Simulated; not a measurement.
# TaReTe4: a trial structure relaxed, part 3 of 3

Where does this trial cell of TaReTe4 go when cell and atoms are let free?

DFT PBE, scalar-relativistic, plane waves, PAW.

## Step 6: Changed: hubbard.sites [{species: Re, l: d, u_eff: 5.0}], hubbard.double_counting fll, lower_state_search standard

input.yaml reads:

```yaml
crystal:
  lattice:
    - [4.5708529505, -4.6294810032, 0.0]
    - [4.5708529505, 4.6294810032, 0.0]
    - [0.0, 0.0, 3.9689120764]
  atoms:
    - { symbol: Ta, position: [0.0, 0.0, 0.5] }
    - { symbol: Re, position: [0.5, 0.5, 0.0] }
    - { symbol: Te, position: [0.6939450439, 0.6939450439, 0.5] }
    - { symbol: Te, position: [0.7914856725, 0.2085143275, 0.0] }
    - { symbol: Te, position: [0.2085143275, 0.7914856725, 0.0] }
    - { symbol: Te, position: [0.3060549561, 0.3060549561, 0.5] }
basis:
  ecutwfc: 420
kpoints:
  mp_grid: { grid: [6, 6, 10] }
hamiltonian:
  xc: pbe
  hubbard: { sites: [{ species: Re, l: d, u_eff: 5.0 }], double_counting: fll }
scf:
  occupations: { method: gaussian, width: 0.1 }
  lower_state_search: standard
output:
  forces: true
  eigenvalues: true
  stress: true
```

Started as:

```sh
dft run input.yaml --threads 1 --pin off --max-ram 2560MiB --backend cpu --events-out ev --progress --plain --runs-dir out
```

Standard output, shortened:

```text
Warning: RAYON_NUM_THREADS=1 ignored (pool sized by the plan → 1); use --threads N
Ta: projections on atomic orbitals take those of the free atom [Kr 4d10 4f14] 5s2 5p6 5d3 6s2, of charge +0.00 (hamiltonian.pseudopotentials.projection_atoms); the dataset's partial waves leave at most 6.0e-5 of an orbital's norm unspanned inside its sphere
[...]
  atom   3  Te     0.14555624     0.00000000     0.00000000
  atom   4  Te     0.00000000    -0.01595413     0.00000000
  atom   5  Te     0.00000000     0.01595413     0.00000000
  atom   6  Te    -0.14555624     0.00000000     0.00000000
[...]
--- Stress (GPa, compression-positive) ---
       -0.225275       0.000000       0.000000
        0.000000       0.073729       0.000000
        0.000000       0.000000       1.087972
  P = ⅓ Tr σ = 0.3121 GPa (3.121 kbar)
--- Band table (eV; the first three rows and the last of 78) ---
[...]
Occupation matrices written to <dir>
```

Wall time 2.9 min (1 thread of Intel Xeon at 2.50GHz (Skylake/Cascade Lake), shared host); peak memory 1.2 GiB.

```tsv
run	ending	energy change	pressure (GPa)	gap (eV)	force (eV/Å)	cycles	time
step 5	converged	0	0.0	0.00	0.00	-	8.6 min
variant	converged	+856.0 meV/atom (Hubbard term changed: no physical gain or loss)	0.3	0.00	0.15	14	2.9 min
```

Changing the Hubbard U, double counting of the Hubbard term and search for lower states moves the energy by +856.0 meV/atom, and the pressure goes from 0.0 to 0.3 GPa and the largest force goes from 0.00 to 0.15 eV/Å. The U term adds an energy of its own, so the shift says nothing about which run is better.

## Step 7: Summary of results

What follows sums up all 3 parts. Changes of volume or cell count from the first structure of part 1.

| quantity | value |
| --- | --- |
| symmetry at the end (tolerance 0.05 Å) | space group Cmmm (No. 65) |
| conventional cell | a = 9.142 Å, b = 9.259 Å, c = 3.969 Å, α = 90.00°, β = 90.00°, γ = 90.00° |
| volume | 27.99 Å³/atom |
| energy over the elements | +0.14 eV/atom |
| gap on the mesh | none (metal) |

In words: The symmetry goes from space group Amm2 (No. 38) to space group Cmmm (No. 65), and the volume per atom grows by 5.4 % from the first guess. The formation energy is positive, so the separate elements lie lower. No finished test with a distortion of lower symmetry is shown, so the end may be a saddle point. Spin-orbit coupling is left out for Re, Ta, Te. Other magnetic orders were not searched.
